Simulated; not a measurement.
Set up this calculation, as the native input.

```
Task                  : relaxation of cell and atoms
Functional            : PBEsol
Potentials or basis   : built-in PAW
Cutoff                : 420 eV (not typed: the program's choice for these potentials)
k mesh                : 10 × 10 × 10
Occupations           : fermi-dirac, width 0.05 eV
Spin                  : collinear spin, ferromagnetic start
Starting moments      : [2.0, 1.0, 0.0, 0.0] μB
Target pressure       : 30 GPa
Target pressure (GPa) : 30
```

Crystal: TiVC2.

```xyz
4
Lattice="1.4987 0.8653 4.9116 -1.4987 0.8653 4.9116 0.0000 -1.7306 4.9116" Properties=species:S:1:pos:R:3 pbc="T T T"
V     0.0000    0.0000    0.0000
Ti    0.0000    0.0000    7.3674
C     0.0000    0.0000   11.0057
C     0.0000    0.0000    3.7291
```

The cell comes from a database or a generator and needn't be the stable form of this composition.

These files were run (other wordings do the same):

input.yaml

```yaml
crystal:
  lattice:
    - [1.498701984, 0.8652759939, 4.9115993454]
    - [-1.498701984, 0.8652759939, 4.9115993454]
    - [0.0, -1.7305519878, 4.9115993454]
  atoms:
    - { symbol: V, position: [0.0, 0.0, 0.0], spin: 2.0 }
    - { symbol: Ti, position: [0.5, 0.5, 0.5], spin: 1.0 }
    - { symbol: C, position: [0.746917, 0.746917, 0.746917] }
    - { symbol: C, position: [0.253083, 0.253083, 0.253083] }
hamiltonian:
  xc: pbesol
  pseudopotentials: { kind: paw }
magnetization:
  spin_polarized: true
kpoints:
  mp_grid: { grid: [10, 10, 10] }
scf:
  occupations: { method: fermi_dirac, width: 0.05 }
output:
  forces: true
  stress: true
  eigenvalues: true
relax:
  f_tol: 0.01
  max_steps: 40
  cell: { stress_tol: 0.05, p_target: 30.0 }
```

Potentials or basis: built-in PAW.

Launch:

```sh
$ dft run input.yaml --threads 2 --pin off --max-ram 5632MiB --backend cpu --events-out ev --progress --plain --runs-dir out
```

It gave:

The relaxed volume is 8.51 Å³/atom and the relaxed cell is a = 5.012 Å, b = 5.012 Å, c = 5.012 Å, α = 33.43°, β = 33.43°, γ = 33.43°. The space group after relaxing (to 0.05 Å) is R-3m (No. 166) and the energy change on relaxing (the enthalpy is what falls) is +57.6 meV/atom. The ionic steps are 7. The pressure after relaxing is 30.0 GPa. The band gap on the k mesh is none (metal or under the smearing width), the net moment is 0.00 μB per cell and the absolute moment is 0.00 μB per cell.

Caveat: the plane-wave basis is chosen anew once the cell has moved, so the energies of steps on either side of that aren't comparable; the pressure holds a Pulay correction of +0.3 GPa for the finite cutoff; the PAW data sets come from PBE, with cores solved anew for the run's functional, which leaves a small shift of forces and pressure; the starting moments weren't kept.

Run time: 50 s on 2 threads of Arm Neoverse V2 (shared host), peak memory 0.51 GiB.
